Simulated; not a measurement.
**ClFH₂O₂Ti: a short trajectory**

Aim: follow ClFH₂O₂Ti for 30 steps with a Nosé-Hoover thermostat (500 K) and see how far bonds stretch and how energy moves between motion and potential.

Computed with an electronic-structure code, Gaussian basis. Level: revPBE/6-31G*.

### 1 The geometry

An earlier PBE0-D4 in a triple-zeta def2 set relaxation fixed the geometry.

7 atoms, charge 0, spin multiplicity 1.

Atoms are counted from 1 here; the program's logs count them from 0.

Bond lengths: O1–Ti2 1.766 Å, O1–H6 0.957 Å, Ti2–O3 1.773 Å, Ti2–F4 1.754 Å, Ti2–Cl5 2.207 Å, O3–H7 0.959 Å. Angles: Ti2–O1–H6 141.4°, O1–Ti2–O3 109.3°, O1–Ti2–F4 110.2°, O1–Ti2–Cl5 108.9°, O3–Ti2–F4 109.6°, O3–Ti2–Cl5 110.0°, F4–Ti2–Cl5 108.7°, Ti2–O3–H7 133.5°.

### 2 The run

File in.yaml:

```yaml
crystal:
  periodic: [false, false, false]
  atoms:
    - {symbol: O, position_ang: [-1.153964, 0.253702, 0.860611]}
    - {symbol: Ti, position_ang: [0.052224, 0.023465, -0.407895]}
    - {symbol: O, position_ang: [1.465354, -0.806606, 0.269290]}
    - {symbol: F, position_ang: [-0.621044, -0.931074, -1.715970]}
    - {symbol: Cl, position_ang: [0.643521, 1.996727, -1.201241]}
    - {symbol: H, position_ang: [-2.097112, 0.360741, 0.985685]}
    - {symbol: H, position_ang: [1.772223, -0.965056, 1.163819]}
basis:
  gaussian: {orbitals: "6-31G*"}
hamiltonian: {xc: {name: revPBE}}
md: {timestep: 1 fs, n_steps: 30, ensemble: nvt_nose_hoover, temperature: 500, initial_velocities: maxwell_boltzmann, seed: 560}
```

Launch:

```bash
$ dft run in.yaml --threads 4 --pin off --events-out ev --progress --plain --max-ram 10444MiB
```

Output, cut to the lines that bear on the results:

```text
Functional definition: revPBE
  name "revPBE"
  cite "Zhang & Yang, Phys. Rev. Lett. 80, 890 (1998) doi:10.1103/PhysRevLett.80.890"
  cite "Perdew, Burke & Ernzerhof, Phys. Rev. Lett. 77, 3865 (1996) doi:10.1103/PhysRevLett.77.3865"
[...]
1123 factors; their error is unknown
[...]
mean field -42478.92252497 eV, -1561.0716095448 hartree, gradient 3.1e-5 eV, S^2 0.000000; 0 other end points of the search recorded, 0 dependent functions left out
[...]
reference -42478.92262435 eV, -1561.0716131971 hartree; 33, 33 occupied and 71, 71 virtual orbitals, 1123 factors
md step     0: t =     0.00 fs  T =   500.0 K  F+E_penalty+E_count = -42478.92252497 eV  E_kin = 0.323150 eV  conserved = -42478.59937497 eV  (30 SCF iters)
[...]
md step     7: t =     7.00 fs  T =   533.1 K  F+E_penalty+E_count = -42478.94535172 eV  E_kin = 0.344513 eV  conserved = -42478.60077848 eV  (31 SCF iters)
[...]
md step    14: t =    14.00 fs  T =   410.0 K  F+E_penalty+E_count = -42478.86384507 eV  E_kin = 0.265013 eV  conserved = -42478.59863388 eV  (31 SCF iters)
[...]
md step    21: t =    21.00 fs  T =   306.7 K  F+E_penalty+E_count = -42478.79895323 eV  E_kin = 0.198236 eV  conserved = -42478.60075027 eV  (31 SCF iters)
[...]
md step    28: t =    28.00 fs  T =   183.6 K  F+E_penalty+E_count = -42478.71658874 eV  E_kin = 0.118685 eV  conserved = -42478.59868987 eV  (32 SCF iters)
[...]
md step    29: t =    29.00 fs  T =   192.0 K  F+E_penalty+E_count = -42478.72353873 eV  E_kin = 0.124059 eV  conserved = -42478.60040983 eV  (33 SCF iters)
[...]
md step    30: t =    30.00 fs  T =   188.9 K  F+E_penalty+E_count = -42478.72183340 eV  E_kin = 0.122116 eV  conserved = -42478.60080939 eV  (31 SCF iters)
Total energy: -42478.72193396 eV, -1561.0642379611 hartree
Atom 0 at    -1.175791     0.245691     0.918466 Å, force    -0.122652    -0.074347    -0.433185 eV/Å
Atom 1 at     0.083313     0.039312    -0.371052 Å, force     0.324674     0.436354    -0.048896 eV/Å
Atom 2 at     1.343633    -1.113234     0.247486 Å, force     0.260392     0.801338     0.372477 eV/Å
Atom 3 at    -0.509086    -0.952737    -1.647678 Å, force    -0.561488    -0.159894    -0.580874 eV/Å
Atom 4 at     0.606945     2.134538    -1.291422 Å, force    -0.034963    -0.878423     0.494304 eV/Å
Atom 5 at    -2.093464     0.075700     0.597046 Å, force     0.137961     0.094617     0.277199 eV/Å
Atom 6 at     1.746850    -0.876898     1.115101 Å, force    -0.003924    -0.219644    -0.081025 eV/Å
Dipole moment:    -0.226563    -0.294809     0.473834 e Å
```

Run time: 39 s. Hardware: 4 threads of Arm Neoverse V1, shared host; peak memory 0.42 GiB.

### 3 The trajectory

Every 2 steps, with energies from the start:

| time (fs) | T (K) | potential (meV) | conserved (meV) | Ti2–Cl5 (Å) |
| --- | --- | --- | --- | --- |
| 0.0 | 500 | 0.0 | 0.00 | 2.207 |
| 2.0 | 526 | -17.7 | -0.85 | 2.211 |
| 4.0 | 529 | -19.5 | -0.52 | 2.216 |
| 6.0 | 519 | -12.1 | 0.11 | 2.222 |
| 8.0 | 527 | -18.8 | -1.47 | 2.229 |
| 10.0 | 484 | 10.9 | 0.66 | 2.237 |
| 12.0 | 475 | 14.2 | -1.56 | 2.246 |
| 14.0 | 410 | 58.7 | 0.74 | 2.256 |
| 16.0 | 401 | 62.2 | -1.41 | 2.268 |
| 18.0 | 343 | 101.8 | 0.50 | 2.279 |
| 20.0 | 320 | 115.1 | -1.04 | 2.291 |
| 22.0 | 273 | 146.5 | -0.07 | 2.304 |
| 24.0 | 240 | 168.1 | 0.03 | 2.316 |
| 26.0 | 226 | 176.3 | -1.16 | 2.327 |
| 28.0 | 184 | 205.9 | 0.68 | 2.338 |
| 30.0 | 189 | 200.7 | -1.43 | 2.348 |

Positions (Å) and forces (eV/Å) at 30.0 fs:

```xyz
7

O    -1.176    0.246    0.918   -0.123   -0.074   -0.433
Ti    0.083    0.039   -0.371    0.325    0.436   -0.049
O     1.344   -1.113    0.247    0.260    0.801    0.372
F    -0.509   -0.953   -1.648   -0.561   -0.160   -0.581
Cl    0.607    2.135   -1.291   -0.035   -0.878    0.494
H    -2.093    0.076    0.597    0.138    0.095    0.277
H     1.747   -0.877    1.115   -0.004   -0.220   -0.081
```

### 4 What came out

```
                              quantity                          value
                                length             30 steps of 1.0 fs
     temperature, first and last frame                     500, 189 K
              temperature, second half  mean 279 K, from 184 to 402 K
                swing of the potential                        234 meV
largest change of the conserved energy                       1.78 meV
                      range of Ti2–Cl5               2.207 to 2.348 Å
```

In words: From 500 K at the start the temperature swings between 184 and 541 K: with 7 atoms it has no steady value yet; starting near a minimum, about half of the kinetic energy flows into the potential. The conserved energy moves by 1.78 meV, 0.8 % of the potential's swing, so the step is short enough for this stretch. Ti2–Cl5 swings most, by 0.14 Å; no bond breaks. A run of 30 fs gives no averages.
